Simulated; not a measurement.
# SnSe: energy landscapes, part 2 of 3

This session takes SnSe and sets out to compute the harmonic modes and freeze in mode 4 at growing amplitude.

DFT PBE+D3(BJ), scalar-relativistic, plane waves, PAW. The steps go on from the part before.

## Step 12: Point x = 0.100 Å

Contents of input.yaml:

```yaml
crystal:
  lattice:
    - [0.0, -2.9887688397, -2.9887688397]
    - [0.0, 2.9887688397, -2.9887688397]
    - [5.9775376794, 0.0, 0.0]
  atoms:
    - { symbol: Sn, position: [0.5111290479, 0.4888709521, 0.5] }
    - { symbol: Sn, position: [0.0111290479, -0.0111290479, 0.0] }
    - { symbol: Se, position: [0.4832707035, 0.5167292965, 0.0] }
    - { symbol: Se, position: [-0.0167292965, 0.0167292965, 0.5] }
basis:
  ecutwfc: 420
kpoints:
  mp_grid: { grid: [8, 8, 6] }
hamiltonian:
  xc: pbe
  dispersion: d3bj
scf:
  occupations: { method: gaussian, width: 0.05 }
output:
  forces: true
  stress: true
  eigenvalues: true
```

Launch:

```sh
> dft run input.yaml --threads 2 --pin off --max-ram 5120MiB --backend cpu --events-out ev --progress --plain --runs-dir out
```

Log, cut to the lines that bear on the results:

```text
[...]
SCF converged after 6 iterations
Free energy (F): -22989.722630 eV
[...]
E sigma→0 (E₀):  -22989.722630 eV
Fermi energy:    9.577983 eV
[...]
--- Forces (eV/Å), atoms counted from 1 ---
  atom   1  Sn    -0.00000000     0.11516276    -0.00000000
  atom   2  Sn    -0.00000000     0.11516276    -0.00000000
  atom   3  Se     0.00000000    -0.11517103    -0.00000000
  atom   4  Se     0.00000000    -0.11517103    -0.00000000
[...]
--- Stress (GPa, compression-positive) ---
        0.127033       0.000000       0.000000
        0.000000       0.983819       0.000000
        0.000000      -0.000000       0.070244
  P = ⅓ Tr σ = 0.3937 GPa (3.937 kbar)
--- Band table (eV; the first three rows and the last of 84) ---
[...]
```

Wall time 21 s (2 threads of AMD EPYC (Zen 3), shared host); peak memory 0.52 GiB.

## Step 13: At x = 0.350 Å

Contents of input.yaml:

```yaml
crystal:
  lattice:
    - [0.0, -2.9887688397, -2.9887688397]
    - [0.0, 2.9887688397, -2.9887688397]
    - [5.9775376794, 0.0, 0.0]
  atoms:
    - { symbol: Sn, position: [0.5389516675, 0.4610483325, 0.5] }
    - { symbol: Sn, position: [0.0389516675, -0.0389516675, 0.0] }
    - { symbol: Se, position: [0.4414474624, 0.5585525376, 0.0] }
    - { symbol: Se, position: [-0.0585525376, 0.0585525376, 0.5] }
basis:
  ecutwfc: 420
kpoints:
  mp_grid: { grid: [8, 8, 6] }
hamiltonian:
  xc: pbe
  dispersion: d3bj
scf:
  occupations: { method: gaussian, width: 0.05 }
output:
  forces: true
  stress: true
  eigenvalues: true
  write_density: true
  write_potential: true
  elf: true
  volumetric_format: npy
```

Launch:

```sh
> dft run input.yaml --threads 2 --pin off --max-ram 5120MiB --backend cpu --events-out ev --progress --plain --runs-dir out
```

Log, cut to the lines that bear on the results:

```text
[...]
SCF converged after 6 iterations
Free energy (F): -22988.856613 eV
[...]
E sigma→0 (E₀):  -22988.856613 eV
Fermi energy:    9.770501 eV
[...]
--- Forces (eV/Å), atoms counted from 1 ---
  atom   1  Sn    -0.00000000     2.78082882    -0.00000000
  atom   2  Sn    -0.00000000     2.78082882    -0.00000000
  atom   3  Se     0.00000000    -2.78085631     0.00000000
  atom   4  Se     0.00000000    -2.78085631     0.00000000
[...]
--- Stress (GPa, compression-positive) ---
        1.257737       0.000000       0.000000
        0.000000      18.498793      -0.000000
        0.000000      -0.000000       1.247182
  P = ⅓ Tr σ = 7.0012 GPa (70.012 kbar)
--- Band table (eV; the first three rows and the last of 84) ---
[...]
```

It took 25 s on 2 threads of AMD EPYC (Zen 3), shared host; peak memory 0.53 GiB.

Density in a lattice plane of the grid's cell (edges 4.23 and 4.23 Å, at 0.000 of the third edge), which holds Sn and Se.

Ten even steps from '0' (0.05 e/Å³) to '9' (40.73 e/Å³):
```
333210000000000000000012
222100000000000000000001
111000000000000000000000
000000000000000000000000
000000000000000000000000
000000000000000000000000
000000000123200000000000
000000001477410000000000
000000002599620000000000
000000001355310000000000
000000000111100000000000
000000000000000000000000
000000000000000000000000
000000000000000000000000
000000000000000000000000
000000000000000000000000
000000000000000000000000
000000000000000000000000
121100000000000000000001
332110000000000000000012
```
Columns run along the first of these edges and rows up along the second, over one cell in 24 and 20 even steps from the bottom left corner. Atoms in the plane (fractional): Sn at (0.04, 0.96), Se at (0.44, 0.56).

ELF in the same plane.

Ten even steps from '0' (0.00) to '9' (0.80):
```
000012333333222234444310
000012334555543333444310
101123346777776544444431
222233568899888754433443
333345789999999876433334
333457899888899987543333
334578998655689998643222
234689986422369999753211
124689986311368999752111
124689997533479999742100
113578999876799998631000
112468999999999987421001
222356899999999875211122
443345678999987642212344
544444456777765321234565
544443334444432112356665
444443333222111113566554
212334332211000124565543
000123433211000135555421
000013333221111134554310
```
Columns run along the first of these edges and rows up along the second, over one cell in 24 and 20 even steps from the bottom left corner. Atoms in the plane (fractional): Sn at (0.04, 0.96), Se at (0.44, 0.56).

Both are smooth fields of the valence electrons: close to the nuclei they are not physical.

Maxima of ELF outside the ion cores: 0.81 in the shell around Se, 0.9 Å from Se; 0.53 beside Sn, off the lines to its neighbours, 1.3 Å from Sn.

## Step 14: Changed: occupations.width 0.15, accuracy low

Changes to input.yaml since step 13:

```diff
@@ -18,10 +18,7 @@
 scf:
-  occupations: { method: gaussian, width: 0.05 }
+  occupations: { method: gaussian, width: 0.15 }
 output:
   forces: true
+  eigenvalues: true
   stress: true
-  eigenvalues: true
-  write_density: true
-  write_potential: true
-  elf: true
-  volumetric_format: npy
+accuracy: low
```

Launch:

```sh
> dft run input.yaml --threads 2 --pin off --max-ram 5120MiB --backend cpu --events-out ev --progress --plain --runs-dir out
```

Log:

```text
Warning: RAYON_NUM_THREADS=2 ignored (pool sized by the plan → 2); use --threads N
[... 9 set-up lines as earlier in the session ...]
Crystal: 4 atoms, lattice volume = 106.792 Å³
Basis set: ecut = 420 eV, 2071 PW (Γ), exchange–correlation on 60×60×80 points (8 copies of the dense FFT grid, shifted against one another)
Bands: 36, of which v1, the nominal top of the filled ones, is band 30 counted from 1 (29 counted from 0)
Symmetry: 8 space group operations
Space group: I4mm (ITA 107), of the structure as read, at distance tolerance 4.7e-5 Å
k-points: 84 of 384 (time reversal used)
[... 8 set-up lines as earlier in the session ...]
SCF iter   1: F=—  HF=-22988.858298 eV  |F-HF|=—  |Δ(HF+E_count)|=         —  Δρ=1.59e-3  dr2=3.86e-3  ethr=1.77e-3  ⟨swp⟩=6.7  Hψ=12293  notcnv=0
preconditioner: auto → Resta (q_TF=auto, 2.478 Å⁻¹)  ε∞=2.8  [insulator: Δε(μ)=1.077 eV  Ē_g=16.887 eV  σ=0.150 eV  W_gap=1.00  n_scr=28 (ndim 8)  ℏωp=22.7 eV  f_vac=0.012  D(μ)=0.00/eV (n_scr^D=0)  ε∞_Penn≈2.8]
SCF iter   2: F=—  HF=-22988.856477 eV  |F-HF|=—  |Δ(HF+E_count)|=   1.82e-3  Δρ=8.32e-4  dr2=6.98e-4  ethr=6.44e-6  ⟨swp⟩=2.2  Hψ=5617  notcnv=0
SCF iter   3: F=—  HF=-22988.856592 eV  |F-HF|=—  |Δ(HF+E_count)|=   1.16e-4  Δρ=3.13e-4  dr2=1.20e-4  ethr=1.16e-6  ⟨swp⟩=2.0  Hψ=4546  notcnv=0
SCF iter   4: F=—  HF=-22988.856639 eV  |F-HF|=—  |Δ(HF+E_count)|=   4.71e-5  Δρ=9.22e-5  dr2=1.18e-5  ethr=2.00e-7  ⟨swp⟩=2.1  Hψ=5390  notcnv=0
SCF iter   5: F=—  HF=-22988.856613 eV  |F-HF|=—  |Δ(HF+E_count)|=   2.66e-5  Δρ=3.44e-5  dr2=1.55e-6  ethr=1.96e-8  ⟨swp⟩=2.0  Hψ=5416  notcnv=0
SCF iter   6: F=-22988.856613 eV  HF=-22988.856613 eV  |F-HF|=1.37e-7  |Δ(HF+E_count)|=   4.36e-7  Δρ=1.07e-5  dr2=9.73e-8  ethr=1.67e-10  ⟨swp⟩=6.8  Hψ=16247  notcnv=0
SCF 1 converged in 6 iterations: F = -22988.856613 eV  dr2 = 9.73e-8
SCF converged after 6 iterations
Free energy (F): -22988.856613 eV
Harris-Foulkes:  -22988.856613 eV  (|F-HF|=1.37e-7)
Internal energy: -22988.856613 eV  (E = F + TS)
E sigma→0 (E₀):  -22988.856613 eV
Entropy (-TS):   -0.000000 eV (-0.000 meV/atom)
Fermi energy:    9.766074 eV
--- Per-component energies (eV) ---
  E_band       = -942.152294
  E_kinetic    = 613.241109
  E_local      = -6767.751473  (includes V_loc(G=0)·N_el)
  E_nonlocal   = -1256.919088
  E_hartree    = 3562.113816
  E_xc         = -977.382591
  E_vxc        = -392.718035  (∫ρ·V_xc dr)
  E_paw        = -12088.927548  (= ΣΔE_a)
  E_vpaw       = -262.224128  (= ΣTr[D̂ρ^β])
  E_aug_tail   = -0.001203  (compensation charges beyond the density's cutoff)
  E_ewald      = -6071.781787
  E_disp       = -1.447850  (pairwise vdW)
  E_smearing   = -0.000000  (= −TS)
  E_closure    = -0.000000  (closes the sum)
  Σ components = -22988.856613   (vs F -22988.856613, Δ=0.00e0)
--- Forces (eV/Å), atoms counted from 1 ---
  atom   1  Sn     0.00000000     2.78082889     0.00000000
  atom   2  Sn     0.00000000     2.78082889     0.00000000
  atom   3  Se     0.00000000    -2.78085663     0.00000000
  atom   4  Se     0.00000000    -2.78085663     0.00000000
  max |Σ_I F_I| component: 5.55e-5 eV/Å
--- Stress (GPa, compression-positive) ---
        1.257740       0.000000       0.000000
        0.000000      18.498796      -0.000000
        0.000000      -0.000000       1.247185
  P = ⅓ Tr σ = 7.0012 GPa (70.012 kbar)
--- Band table (eV; the first three rows and the last of 84) ---
  k-point 0: bands = ["-38.5303", "-38.5302", "-38.5122", "-38.5121", "-38.5121", "-38.5120", "-38.4861", "-38.4861", "-38.4852", "-38.4851", "-12.2149", "-12.1920", "-12.1496", "-12.1489", "-12.1450", "-12.1302", "-12.1275", "-12.1194", "-12.1193", "-12.0962", "-5.0443", "-3.8696", "3.1179", "3.7159", "4.5815", "5.9194", "5.9385", "6.4438", "7.2917", "7.2918", "10.7546", "12.2389", "12.2389", "14.5982", "15.3619", "15.3634"]
  k-point 1: bands = ["-38.5303", "-38.5302", "-38.5121", "-38.5121", "-38.5121", "-38.5120", "-38.4861", "-38.4861", "-38.4852", "-38.4851", "-12.2125", "-12.1927", "-12.1497", "-12.1477", "-12.1457", "-12.1316", "-12.1269", "-12.1199", "-12.1176", "-12.0977", "-4.9797", "-3.9663", "2.9333", "4.1412", "4.2376", "6.0156", "6.1563", "6.2546", "7.1844", "7.8227", "10.8244", "11.8783", "12.0640", "14.6423", "14.6523", "15.5474"]
  k-point 2: bands = ["-38.5303", "-38.5303", "-38.5121", "-38.5121", "-38.5121", "-38.5120", "-38.4861", "-38.4861", "-38.4852", "-38.4851", "-12.2067", "-12.1952", "-12.1496", "-12.1474", "-12.1443", "-12.1351", "-12.1254", "-12.1214", "-12.1133", "-12.1018", "-4.7949", "-4.2142", "2.8892", "3.6288", "4.7872", "5.8607", "6.2345", "6.9031", "6.9056", "8.5501", "11.0255", "11.1794", "11.7032", "13.2265", "14.6521", "15.4374"]
  k-point 83: bands = ["-38.5303", "-38.5303", "-38.5121", "-38.5121", "-38.5119", "-38.5119", "-38.4860", "-38.4860", "-38.4852", "-38.4852", "-12.2211", "-12.2211", "-12.1451", "-12.1451", "-12.1435", "-12.1435", "-12.1117", "-12.1117", "-12.0964", "-12.0964", "-3.7419", "-3.7419", "1.8943", "1.8943", "4.4754", "4.4754", "4.7841", "4.7841", "8.7565", "8.7565", "11.0071", "11.0071", "14.1744", "14.1744", "14.4039", "14.4039"]
```

Run time: 19 s. Hardware: 2 threads of AMD EPYC (Zen 3), shared host; peak memory 0.51 GiB.

| run | ending | energy change | pressure (GPa) | gap (eV) | force (eV/Å) | cycles | time |
| --- | --- | --- | --- | --- | --- | --- | --- |
| step 13 | converged | 0 | 7.0 | 1.08 | 2.78 | 6 | 25 s |
| variant | converged | 0.0 meV/atom (σ→0) | 7.0 | 1.08 | 2.78 | 6 | 19 s |

The changed input (smearing) leaves the energy the same to the digits printed.

## Step 15: At x = 0.250 Å

Contents of input.yaml:

```yaml
crystal:
  lattice:
    - [0.0, -2.9887688397, -2.9887688397]
    - [0.0, 2.9887688397, -2.9887688397]
    - [5.9775376794, 0.0, 0.0]
  atoms:
    - { symbol: Sn, position: [0.5278226197, 0.4721773803, 0.5] }
    - { symbol: Sn, position: [0.0278226197, -0.0278226197, 0.0] }
    - { symbol: Se, position: [0.4581767588, 0.5418232412, 0.0] }
    - { symbol: Se, position: [-0.0418232412, 0.0418232412, 0.5] }
basis:
  ecutwfc: 420
kpoints:
  mp_grid: { grid: [8, 8, 6] }
hamiltonian:
  xc: pbe
  dispersion: d3bj
scf:
  occupations: { method: gaussian, width: 0.05 }
output:
  forces: true
  stress: true
  eigenvalues: true
  write_density: true
  write_potential: true
  elf: true
  volumetric_format: npy
```

Launch:

```sh
> dft run input.yaml --threads 2 --pin off --max-ram 5120MiB --backend cpu --events-out ev --progress --plain --runs-dir out
```

Log:

```text
Warning: RAYON_NUM_THREADS=2 ignored (pool sized by the plan → 2); use --threads N
[... 9 set-up lines as earlier in the session ...]
Crystal: 4 atoms, lattice volume = 106.792 Å³
Basis set: ecut = 420 eV, 2071 PW (Γ), exchange–correlation on 60×60×80 points (8 copies of the dense FFT grid, shifted against one another)
Bands: 36, of which v1, the nominal top of the filled ones, is band 30 counted from 1 (29 counted from 0)
[... 2 set-up lines as earlier in the session ...]
k-points: 84 of 384 (time reversal used)
[... 8 set-up lines as earlier in the session ...]
SCF iter   1: F=—  HF=-22989.475747 eV  |F-HF|=—  |Δ(HF+E_count)|=         —  Δρ=1.21e-3  dr2=2.25e-3  ethr=1.77e-3  ⟨swp⟩=7.2  Hψ=12578  notcnv=0
preconditioner: auto → Resta (q_TF=auto, 2.478 Å⁻¹)  ε∞=2.8  [insulator: Δε(μ)=0.830 eV  Ē_g=16.778 eV  σ=0.050 eV  W_gap=1.00  n_scr=28 (ndim 8)  ℏωp=22.7 eV  f_vac=0.012  D(μ)=0.00/eV (n_scr^D=0)  ε∞_Penn≈2.8]
SCF iter   2: F=—  HF=-22989.474269 eV  |F-HF|=—  |Δ(HF+E_count)|=   1.48e-3  Δρ=6.02e-4  dr2=2.94e-4  ethr=3.76e-6  ⟨swp⟩=2.1  Hψ=6119  notcnv=0
SCF iter   3: F=—  HF=-22989.474404 eV  |F-HF|=—  |Δ(HF+E_count)|=   1.36e-4  Δρ=2.56e-4  dr2=5.87e-5  ethr=4.91e-7  ⟨swp⟩=2.1  Hψ=4548  notcnv=0
SCF iter   4: F=—  HF=-22989.474441 eV  |F-HF|=—  |Δ(HF+E_count)|=   3.66e-5  Δρ=7.34e-5  dr2=6.45e-6  ethr=9.79e-8  ⟨swp⟩=2.1  Hψ=3859  notcnv=0
SCF iter   5: F=—  HF=-22989.474448 eV  |F-HF|=—  |Δ(HF+E_count)|=   6.72e-6  Δρ=2.03e-5  dr2=6.40e-7  ethr=1.07e-8  ⟨swp⟩=2.0  Hψ=5404  notcnv=0
SCF iter   6: F=-22989.474448 eV  HF=-22989.474447 eV  |F-HF|=1.28e-7  |Δ(HF+E_count)|=   7.68e-8  Δρ=9.34e-6  dr2=6.37e-8  ethr=1.67e-10  ⟨swp⟩=12.7  Hψ=27909  notcnv=0
SCF 1 converged in 6 iterations: F = -22989.474448 eV  dr2 = 6.37e-8
  Residual-converged pass: ⟨swp⟩=1.1  Hψ=3375  notcnv=0  max |occ|·‖R‖ = 7.1e-9 eV (tolerance 1.0e-8 eV)  dr2=6.37e-8  dr2_onsite=6.69e-9  max |Δocc| = 5.7e-44
SCF converged after 6 iterations
Free energy (F): -22989.474448 eV
Harris-Foulkes:  -22989.474447 eV  (|F-HF|=1.28e-7)
Internal energy: -22989.474448 eV  (E = F + TS)
E sigma→0 (E₀):  -22989.474448 eV
Fermi energy:    9.671271 eV
--- Per-component energies (eV) ---
  E_band       = -938.802088
  E_kinetic    = 610.337857
  E_local      = -6670.406902  (includes V_loc(G=0)·N_el)
  E_nonlocal   = -1256.927133
  E_hartree    = 3515.780911
  E_xc         = -976.547821
  E_vxc        = -391.565529  (∫ρ·V_xc dr)
  E_paw        = -12088.568428  (= ΣΔE_a)
  E_vpaw       = -261.791380  (= ΣTr[D̂ρ^β])
  E_aug_tail   = -0.001197  (compensation charges beyond the density's cutoff)
  E_ewald      = -6121.695551
  E_disp       = -1.446183  (pairwise vdW)
  E_smearing   = -0.000000  (= −TS)
  E_closure    = 0.000000  (closes the sum)
  Σ components = -22989.474448   (vs F -22989.474448, Δ=0.00e0)
--- Forces (eV/Å), atoms counted from 1 ---
  atom   1  Sn     0.00000000     1.10824248     0.00000000
  atom   2  Sn     0.00000000     1.10824248     0.00000000
  atom   3  Se     0.00000000    -1.10825602     0.00000000
  atom   4  Se     0.00000000    -1.10825602     0.00000000
  max |Σ_I F_I| component: 2.71e-5 eV/Å
--- Stress (GPa, compression-positive) ---
        0.680529       0.000000       0.000000
        0.000000       7.918264       0.000000
        0.000000      -0.000000       0.636206
  P = ⅓ Tr σ = 3.0783 GPa (30.783 kbar)
--- Band table (eV; the first three rows and the last of 84) ---
  k-point 0: bands = ["-38.4445", "-38.4444", "-38.4346", "-38.4346", "-38.4345", "-38.4343", "-38.4200", "-38.4200", "-38.4188", "-38.4186", "-12.1839", "-12.1498", "-12.1497", "-12.1468", "-12.1387", "-12.1344", "-12.1309", "-12.1270", "-12.1268", "-12.1058", "-4.8369", "-3.6133", "3.2479", "3.7542", "4.5082", "5.7766", "5.8087", "6.7374", "7.2309", "7.2311", "11.3861", "12.8015", "12.8018", "14.1903", "15.3074", "15.4303"]
  k-point 1: bands = ["-38.4445", "-38.4444", "-38.4346", "-38.4346", "-38.4345", "-38.4343", "-38.4200", "-38.4200", "-38.4187", "-38.4186", "-12.1810", "-12.1508", "-12.1486", "-12.1470", "-12.1394", "-12.1340", "-12.1321", "-12.1273", "-12.1255", "-12.1072", "-4.7705", "-3.7151", "2.9476", "4.1491", "4.3534", "5.8886", "5.9732", "6.5786", "7.1161", "7.7772", "11.4594", "12.1968", "12.6398", "14.1997", "14.6777", "15.3473"]
  k-point 2: bands = ["-38.4445", "-38.4444", "-38.4346", "-38.4346", "-38.4344", "-38.4344", "-38.4200", "-38.4200", "-38.4187", "-38.4186", "-12.1734", "-12.1557", "-12.1458", "-12.1452", "-12.1411", "-12.1358", "-12.1324", "-12.1286", "-12.1215", "-12.1111", "-4.5799", "-3.9755", "2.8348", "3.5316", "5.1492", "6.1159", "6.2180", "6.6942", "6.8196", "8.5651", "11.1286", "11.6678", "12.3181", "13.2041", "14.1983", "14.9125"]
  k-point 83: bands = ["-38.4445", "-38.4445", "-38.4344", "-38.4344", "-38.4344", "-38.4344", "-38.4199", "-38.4199", "-38.4187", "-38.4187", "-12.1773", "-12.1773", "-12.1453", "-12.1453", "-12.1442", "-12.1442", "-12.1201", "-12.1201", "-12.1057", "-12.1057", "-3.5249", "-3.5249", "2.1195", "2.1195", "4.5252", "4.5252", "4.6884", "4.6884", "8.6861", "8.6861", "10.9712", "10.9712", "14.1909", "14.1909", "14.3377", "14.3377"]
```

Run time: 27 s. Hardware: 2 threads of AMD EPYC (Zen 3), shared host; peak memory 0.53 GiB.

Density in a lattice plane of the grid's cell (edges 4.23 and 4.23 Å, at 0.000 of the third edge), which holds Sn and Se.

Values in e/Å³, 12 rows by 12 columns:
```
11.65  9.50  3.02  0.64  0.23  0.14  0.11  0.10  0.14  0.28  1.06  4.71
 3.61  3.02  1.20  0.48  0.35  0.32  0.28  0.22  0.19  0.24  0.54  1.69
 0.68  0.64  0.48  0.49  0.63  0.80  0.77  0.52  0.32  0.23  0.26  0.44
 0.19  0.23  0.35  0.63  1.57  4.73  4.82  1.46  0.54  0.26  0.16  0.16
 0.09  0.14  0.32  0.80  4.73 24.20 24.90  4.46  0.78  0.29  0.12  0.08
 0.06  0.11  0.28  0.77  4.82 24.90 25.62  4.56  0.77  0.26  0.10  0.05
 0.06  0.10  0.22  0.52  1.46  4.46  4.56  1.40  0.49  0.20  0.09  0.06
 0.11  0.14  0.19  0.32  0.54  0.78  0.77  0.49  0.26  0.14  0.09  0.10
 0.29  0.28  0.24  0.23  0.26  0.29  0.26  0.20  0.14  0.12  0.15  0.23
 1.22  1.06  0.54  0.26  0.16  0.12  0.10  0.09  0.09  0.15  0.32  0.71
 5.69  4.71  1.69  0.44  0.16  0.08  0.05  0.06  0.10  0.23  0.71  2.54
14.38 11.65  3.61  0.68  0.19  0.09  0.06  0.06  0.11  0.29  1.22  5.69
```
Columns run along the first of these edges and rows up along the second, over one cell in 12 and 12 even steps from the bottom left corner. Atoms in the plane (fractional): Sn at (0.03, 0.97), Se at (0.46, 0.54).

ELF in the same plane.

Ten even steps from '0' (0.00) to '9' (0.80):
```
000013333322211234444200
000123334444433333444310
111233345677765444444331
333333567888888754433443
333345789999999876443334
333457899998999997643333
233568999866689998753222
224578998532368999853211
123679997421247999863111
013578997522258999863100
013578999765679999752100
112467999998999998632111
222356899999999986421122
443345678999998764222344
544444456788876532234555
444443344555543222345555
333443333332221123455544
111234333211101124555432
000123433210000134554310
000023333211001134544200
```
Columns run along the first of these edges and rows up along the second, over one cell in 24 and 20 even steps from the bottom left corner. Atoms in the plane (fractional): Sn at (0.03, 0.97), Se at (0.46, 0.54).

Both are smooth fields of the valence electrons: close to the nuclei they are not physical.

Maxima of ELF outside the ion cores: 0.81 in the shell around Se, 0.8 Å from Se.

## Step 16: Changed: mp_grid.grid [4, 4, 3]

Changes to input.yaml since step 15:

```diff
@@ -13,3 +13,3 @@
 kpoints:
-  mp_grid: { grid: [8, 8, 6] }
+  mp_grid: { grid: [4, 4, 3] }
 hamiltonian:
@@ -21,7 +21,3 @@
   forces: true
+  eigenvalues: true
   stress: true
-  eigenvalues: true
-  write_density: true
-  write_potential: true
-  elf: true
-  volumetric_format: npy
```

Launch:

```sh
> dft run input.yaml --threads 2 --pin off --max-ram 5120MiB --backend cpu --events-out ev --progress --plain --runs-dir out
```

Log, cut to the lines that bear on the results:

```text
Warning: RAYON_NUM_THREADS=2 ignored (pool sized by the plan → 2); use --threads N
[...]
[... 4 set-up lines as earlier in the session ...]
[...]
Crystal: 4 atoms, lattice volume = 106.792 Å³
[...]
--- Forces (eV/Å), atoms counted from 1 ---
  atom   1  Sn     0.00000000     1.07379920     0.00000000
  atom   2  Sn     0.00000000     1.07379920     0.00000000
  atom   3  Se     0.00000000    -1.07383351     0.00000000
  atom   4  Se     0.00000000    -1.07383351     0.00000000
[...]
--- Stress (GPa, compression-positive) ---
       -0.620879       0.000000       0.000000
        0.000000       8.246373      -0.000000
        0.000000       0.000000       0.780210
  P = ⅓ Tr σ = 2.8019 GPa (28.019 kbar)
--- Band table (eV; the first three rows and the last of 14) ---
[...]
```

Wall time 4.4 s (2 threads of AMD EPYC (Zen 3), shared host); peak memory 0.37 GiB.

| run | ending | energy change | pressure (GPa) | gap (eV) | force (eV/Å) | cycles | time |
| --- | --- | --- | --- | --- | --- | --- | --- |
| step 15 | converged | 0 | 3.1 | 0.83 | 1.11 | 6 | 27 s |
| variant | converged | -21.9 meV/atom | 2.8 | 0.99 | 1.07 | 6 | 4.4 s |

Changing the k-point mesh moves the energy by -21.9 meV/atom, and the gap on the mesh goes from 0.83 to 0.99 eV and the largest force goes from 1.11 to 1.07 eV/Å. The energy is not variational in the mesh, so the sign tells nothing. A gap read on a mesh depends on which points the mesh holds, and a coarse mesh shifts the density too. These settings are too coarse to quote as the system's properties.

[end of part 2 of 3]
